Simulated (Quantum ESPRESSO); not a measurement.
Runs of Quantum ESPRESSO 7.5 on TeAs. The structure is cubic, space group Fm-3m (No. 225). The conventional cell has a = 5.935 Å, b = 5.935 Å, c = 5.935 Å, α = 90.00°, β = 90.00°, γ = 90.00°. Te (site symmetry m-3m) is surrounded by 6 As at 2.97 Å. As (site symmetry m-3m) is surrounded by 6 Te at 2.97 Å. The cell comes from a database or a generator and needn't be the stable form of this composition.

```csv
task,level,potentials or basis,cell,k mesh,smearing,form of the LDA correlation,ASE optimiser,rVV10 parameter b,dispersion computed by,gap on the mesh (eV),pressure (GPa),relaxed volume (Å³/atom)
band structure,LDA,GBRV 1.5 LDA,as given,8 × 8 × 8,fermi-dirac 0.05 eV,PZ81,-,-,-,none,-3.9,-
relaxation of cell and atoms,PBEsol+rVV10,GBRV 1.5 PBEsol,relaxed,8 × 8 × 8,fermi-dirac 0.05 eV,-,LBFGS,6.3,-,none,0.0,24.40
relaxation of cell and atoms,PBEsol+D4,GBRV 1.5 PBEsol,relaxed,8 × 8 × 8,fermi-dirac 0.05 eV,-,LBFGS,-,dftd4 4.3.1 through ASE,none,0.0,24.48
band structure,PBEsol,GBRV 1.5 PBEsol,as given,8 × 8 × 8,fermi-dirac 0.05 eV,-,-,-,-,none,(a),-
phonons,LDA,GBRV 1.5 LDA,relaxed,6 × 6 × 6,cold 0.2 eV,PZ81,-,-,-,none,0.0,-
```

Alike in all rows: no spin polarisation; cutoff (eV) 612.

Task: Estimate the missing entries.

Result: (a) -2.8.

Caveats: some levels on the path didn't converge (some runs); pairwise dispersion overbinds metals, which lowers pressure and volume (some runs); rVV10's parameter b was fitted to another functional (some runs); the mesh is thin for the phonons of a metal (some runs).

A k mesh can miss the band edges, and the runs leave out spin-orbit coupling on As, Te.

A gap of «none» marks a metal or a gap under the smearing width.

Not every run made on this cell is shown here.

Time and hardware: 5 timed runs behind this took 31 s to 2.4 min of wall time each (median 41 s), on 1 to 2 threads or MPI ranks of various AMD EPYC, Arm Neoverse and Intel Xeon processors. Of these: LDA band structure (2 atoms), 31 s on 2 MPI ranks; PBEsol band structure (2 atoms), 36 s on 2 MPI ranks; PBEsol+D4 cell relaxation (2 atoms), 41 s on 2 MPI ranks; LDA phonon run, 2.4 min on one thread. Each time covers all that its run computed. The hosts were shared, so the times are rough.
